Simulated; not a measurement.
# Sc4AlAs: one candidate of a structure search, part 3 of 3

The task: take a trial cell of Sc4AlAs to zero force and stress.

DFT PBE, scalar-relativistic, plane waves, PAW. Earlier steps stand in the parts before.

## 5. A further run, with the input changed

Input file input.yaml:

```yaml
crystal:
  lattice:
    - [4.6342804536, 0.0, 0.0]
    - [0.0, 4.6342804536, 0.0]
    - [0.0, 0.0, 6.4953138402]
  atoms:
    - { symbol: Sc, position: [0.5, 0.0, 0.7497752522] }
    - { symbol: Sc, position: [0.0, 0.5, 0.2502247478] }
    - { symbol: Sc, position: [0.5, 0.0, 0.2502247478] }
    - { symbol: Sc, position: [0.0, 0.5, 0.7497752522] }
    - { symbol: Al, position: [0.5, 0.5, 0.5] }
    - { symbol: As, position: [0.0, 0.0, 0.0] }
basis:
  ecutwfc: 420
kpoints:
  mp_grid: { grid: [8, 8, 6] }
hamiltonian:
  xc: pbe
scf:
  occupations: { method: fixed }
  max_iter: 100
output:
  forces: true
  eigenvalues: true
  stress: true
```

Command:

```console
$ dft run input.yaml --threads 1 --pin off --max-ram 2560MiB --backend cpu --events-out ev --progress --plain --runs-dir out
```

Log:

```text
Warning: RAYON_NUM_THREADS=1 ignored (pool sized by the plan → 1); use --threads N
Engine: dft, x86_64-unknown-linux-gnu
Pseudopotentials: kind: paw
Pseudopotential: Sc, paw, valence charge 11, recommended cutoff 420 eV (normal), Sc.paw
Pseudopotential: Al, paw, valence charge 3, recommended cutoff 420 eV (normal), Al.paw
Pseudopotential: As, paw, valence charge 15, recommended cutoff 420 eV (normal), As.paw
Functional definition: PBE
  parameter kappa = 0.804
  parameter beta = 0.06672455060314922
  exchange = pbe_x(kappa = kappa, mu = beta*pi^2/3)
  correlation = pbe_c(beta = beta)
Crystal: 6 atoms, lattice volume = 139.497 Å³
Basis set: ecut = 420 eV, 2725 PW (Γ), exchange–correlation on 64×64×90 points (8 copies of the dense FFT grid, shifted against one another)
Bands: 38, of which v1, the nominal top of the filled ones, is band 31 counted from 1 (30 counted from 0)
Symmetry: 16 space group operations
Space group: P4/mmm (ITA 123), of the structure as read, at distance tolerance 5.2e-5 Å
k-points: 60 of 384
Non-local potential: Sc, projectors of the file, l = 0: 3, l = 1: 2, l = 2: 3, l = 3: 1
Non-local potential: Al, projectors of the file, l = 0: 2, l = 1: 2, l = 2: 1
Non-local potential: As, projectors of the file, l = 0: 2, l = 1: 2, l = 2: 3, l = 3: 1
PAW form: soft (Blöchl's): semilocal exchange-correlation on the pseudo side does not see the compensation charge
PAW one-centre angular grid: Sc, 590 points (default); XC on 64 Gauss nodes
PAW one-centre angular grid: Al, 110 points (default); XC on 64 Gauss nodes
PAW one-centre angular grid: As, 590 points (default); XC on 64 Gauss nodes
Initial density: superposition of atomic densities (neutral atoms: chi_scale 0, normalization atom), corrected by the library's trained network
Initial wavefunctions: pseudopotential atomic-orbital guess
Functional: x = pbe(κ = 0.804, μ = 0.2195149727645171), c = pbe(β = 0.06672455060314922)
SCF iter   1: F=—  HF=-13939.288989 eV  |F-HF|=—  |Δ(HF+E_count)|=         —  Δρ=4.20e-3  dr2=2.42e-2  ethr=1.77e-3  ⟨swp⟩=4.7  Hψ=8131  notcnv=0  defer=215
preconditioner: auto → Resta (q_TF=auto, 2.383 Å⁻¹)  ε∞=13.5  [insulator: Δε(μ)=0.001 eV  Ē_g=3.976 eV  n_scr=36 (ndim 8)  ℏωp=14.1 eV  f_vac=0.000  ε∞_Penn≈13.5]
SCF iter   2: F=—  HF=-13939.285798 eV  |F-HF|=—  |Δ(HF+E_count)|=   3.19e-3  Δρ=2.05e-3  dr2=6.09e-3  ethr=3.91e-5  ⟨swp⟩=2.0  Hψ=3132  notcnv=0  defer=293
SCF iter   3: F=—  HF=-13939.286117 eV  |F-HF|=—  |Δ(HF+E_count)|=   3.19e-4  Δρ=7.11e-4  dr2=5.27e-4  ethr=9.82e-6  ⟨swp⟩=2.1  Hψ=2809  notcnv=0  defer=300
SCF iter   4: F=—  HF=-13939.286372 eV  |F-HF|=—  |Δ(HF+E_count)|=   2.55e-4  Δρ=1.02e-3  dr2=1.00e-3  ethr=8.50e-7  ⟨swp⟩=2.1  Hψ=4008  notcnv=0  defer=284
SCF iter   5: F=—  HF=-13939.286199 eV  |F-HF|=—  |Δ(HF+E_count)|=   1.72e-4  Δρ=1.02e-4  dr2=2.05e-5  ethr=8.50e-7  ⟨swp⟩=1.4  Hψ=2182  notcnv=0  defer=144
SCF iter   6: F=—  HF=-13939.286046 eV  |F-HF|=—  |Δ(HF+E_count)|=   1.53e-4  Δρ=5.89e-5  dr2=4.96e-6  ethr=3.30e-8  ⟨swp⟩=2.0  Hψ=2681  notcnv=0  defer=136
SCF iter   7: F=—  HF=-13939.286046 eV  |F-HF|=—  |Δ(HF+E_count)|=   9.28e-8  Δρ=5.73e-4  dr2=3.54e-4  ethr=8.00e-9  ⟨swp⟩=2.2  Hψ=2906  notcnv=0  defer=135  recentre
SCF iter   8: F=—  HF=-13939.286048 eV  |F-HF|=—  |Δ(HF+E_count)|=   1.66e-6  Δρ=1.06e-4  dr2=1.19e-5  ethr=8.00e-9  ⟨swp⟩=2.4  Hψ=3936  notcnv=0  defer=135
SCF iter   9: F=—  HF=-13939.286047 eV  |F-HF|=—  |Δ(HF+E_count)|=   4.64e-7  Δρ=9.65e-5  dr2=1.01e-5  ethr=8.00e-9  ⟨swp⟩=1.0  Hψ=2145  notcnv=0  defer=135
SCF iter  10: F=—  HF=-13939.286047 eV  |F-HF|=—  |Δ(HF+E_count)|=   3.67e-7  Δρ=8.84e-5  dr2=8.47e-6  ethr=8.00e-9  ⟨swp⟩=1.0  Hψ=2145  notcnv=0  defer=135
[... 80 lines left out ...]
SCF iter  91: F=—  HF=-13939.286050 eV  |F-HF|=—  |Δ(HF+E_count)|=   1.99e-6  Δρ=1.39e-4  dr2=2.13e-5  ethr=1.98e-9  ⟨swp⟩=2.0  Hψ=4007  notcnv=0  defer=135
SCF iter  92: F=—  HF=-13939.286047 eV  |F-HF|=—  |Δ(HF+E_count)|=   2.80e-6  Δρ=8.38e-5  dr2=7.66e-6  ethr=1.98e-9  ⟨swp⟩=2.0  Hψ=4005  notcnv=0  defer=135
SCF iter  93: F=—  HF=-13939.286046 eV  |F-HF|=—  |Δ(HF+E_count)|=   8.60e-7  Δρ=5.64e-5  dr2=3.46e-6  ethr=1.98e-9  ⟨swp⟩=2.0  Hψ=2352  notcnv=0  defer=135
SCF iter  94: F=—  HF=-13939.286048 eV  |F-HF|=—  |Δ(HF+E_count)|=   2.16e-6  Δρ=5.75e-4  dr2=3.59e-4  ethr=1.98e-9  ⟨swp⟩=2.0  Hψ=2475  notcnv=0  defer=135  recentre
SCF iter  95: F=—  HF=-13939.286046 eV  |F-HF|=—  |Δ(HF+E_count)|=   1.59e-6  Δρ=5.69e-4  dr2=3.51e-4  ethr=1.98e-9  ⟨swp⟩=1.0  Hψ=2145  notcnv=0  defer=135
SCF iter  96: F=—  HF=-13939.286045 eV  |F-HF|=—  |Δ(HF+E_count)|=   9.69e-7  Δρ=2.89e-5  dr2=9.25e-7  ethr=1.98e-9  ⟨swp⟩=1.0  Hψ=2145  notcnv=0  defer=135
SCF iter  97: F=—  HF=-13939.286046 eV  |F-HF|=—  |Δ(HF+E_count)|=   4.91e-7  Δρ=6.04e-5  dr2=3.96e-6  ethr=1.49e-9  ⟨swp⟩=2.0  Hψ=2357  notcnv=0  defer=135  recentre
SCF iter  98: F=—  HF=-13939.286046 eV  |F-HF|=—  |Δ(HF+E_count)|=   1.01e-8  Δρ=5.97e-5  dr2=3.86e-6  ethr=1.49e-9  ⟨swp⟩=8.2  Hψ=7590  notcnv=0
SCF iter  99: F=—  HF=-13939.286045 eV  |F-HF|=—  |Δ(HF+E_count)|=   4.86e-7  Δρ=3.71e-5  dr2=1.49e-6  ethr=1.49e-9  ⟨swp⟩=1.0  Hψ=4795  notcnv=0
SCF iter 100: F=—  HF=-13939.286050 eV  |F-HF|=—  |Δ(HF+E_count)|=   4.42e-6  Δρ=5.83e-4  dr2=3.68e-4  ethr=1.49e-9  ⟨swp⟩=1.1  Hψ=4735  notcnv=0  recentre
Error: did not converge after 100 iterations: dr2 = 3.68e-4 (threshold 1.00e-7), under the density mixer `msr1`, which `scf.mixing.algorithm: auto` chose by the deck's other keys (type `scf.mixing.algorithm: msr1` to keep it); at k-index 56, counted from 0 in this SCF's own list of k-points, the highest band that the last eigensolve's fill by count filled, 8.748924 eV, and the lowest that it left empty, 8.748924 eV, lay 3.077e-12 eV apart, the closest at any k-point: where those lie closer than the levels still move from one iteration to the next, and no symmetry of the run holds them equal, such a fill need not settle, and opposed starting moments at zero total moment, or else a narrow smearing, may settle it (`scf.occupations.method`, Limitations, in the input reference); raise `scf.max_iter`, which need not help a stalled SCF, or adjust the mixing (`scf.mixing`) or, under a smearing, its width (`scf.occupations.width`, in either direction: another width is another result); this SCF holds its density and magnetisation to the symmetry operations that it keeps, and cannot end on a state that breaks one of them: if the state sought breaks one, re-run with `crystal.symmetry.detect: false`, without `crystal.symmetry.time_reversal: true`, on a non-collinear deck whose state breaks time reversal, with `crystal.symmetry.time_reversal: false` beside it (there exact exchange or a DFT+U term alone can polarise the run; a magnetic state wants starting moments), where the deck allows it (that run may end on another state, and need not converge either); this run sums exchange and correlation on more points than the dense box has (`basis.xc_grid`), where a deck that converges on the dense box may not converge: try another level (where the key is left out runs that use forces, runs that use the stress, dielectric runs by a finite field, finite-displacement phonons, runs of phonons.displacement_patterns under a GGA or a meta-GGA, phonons by method: dfpt, dielectric runs by the response, runs on support functions, runs on PAW files under a meta-GGA or a hybrid on one, runs at kind: all_electron or under a hybrid on a GGA, runs under a text's formulas of a gradient, and runs on PAW files that evaluate rPW86 or Becke's exchange or LYP's correlation can take a finer level, which can go by the root key accuracy; a number is taken as typed), or, where it is served, `1`, the dense box, on which forces and the stress change with where the atoms sit on the grid; a lower level also moves a field's Born charges, by the response (dielectric, § Limitations, in the input reference) or by a finite field; under a meta-GGA, try another mixer (`scf.mixing.algorithm: anderson` or `broyden`); mind that the stability of the state on which such a run converges can go unchecked at the default of `scf.lower_state_search`; see `basis.xc_grid`, Limitations — the other mixer that `auto` picks from is left to try (`scf.mixing.algorithm: broyden`); it can need more iterations, either can converge an SCF that the other leaves open, and the two can end on different states; the input reference at `scf.mixing.algorithm` says more, and from which start to try it
```

Wall time 2.7 min (1 thread of AMD EPYC (Zen 3), shared host); peak memory 0.52 GiB.

Convergence of the two runs. The quantity is the density residual dr2, in eV.

```tsv
cycle	this run	step 4
1	0.0242	0.015
10	8.5e-6	-
19	3.6e-4	-
28	3.6e-4	-
37	3.4e-4	-
46	3.6e-4	-
55	3.6e-4	-
64	3.5e-4	-
73	8.5e-6	-
82	3.6e-4	-
91	2.1e-5	-
100	3.7e-4	-
```

## 6. Diagnosis

The SCF did not converge in 100 cycles. The density residual dr2 goes down and up again; it began at 0.0242, its best value was 9.3e-7 and its last 3.7e-4 eV (threshold 1.0e-7). Its numbers are not properties of the system.

The suspect setting: scf.occupations.method is fixed; scf.occupations.width is missing. Fixed occupations fill the same number of bands at every k-point, which holds only for a system with a gap.

Remedy: set scf.occupations.method to gaussian and scf.occupations.width to 0.1.

## 7. Summary of results

The summary covers parts 1 to 3. Changes of volume or cell count from the first structure of part 1.

```
                              quantity                                                                      value
symmetry at the end (tolerance 0.05 Å)                                               space group P4/mmm (No. 123)
                     conventional cell  a = 4.634 Å, b = 4.634 Å, c = 6.495 Å, α = 90.00°, β = 90.00°, γ = 90.00°
                                volume                                                              23.25 Å³/atom
              energy over the elements                                                              -0.43 eV/atom
                       gap on the mesh                                                               none (metal)
```

What this shows: The space group P4/mmm (No. 123) is kept, and the volume per atom shrinks by 1.6 % from the first guess. It lies below the elements, which doesn't yet make it stable: competing phases were not computed in this session. No finished test with a distortion of lower symmetry is shown, so the end may be a saddle point. Other magnetic orders were not searched.
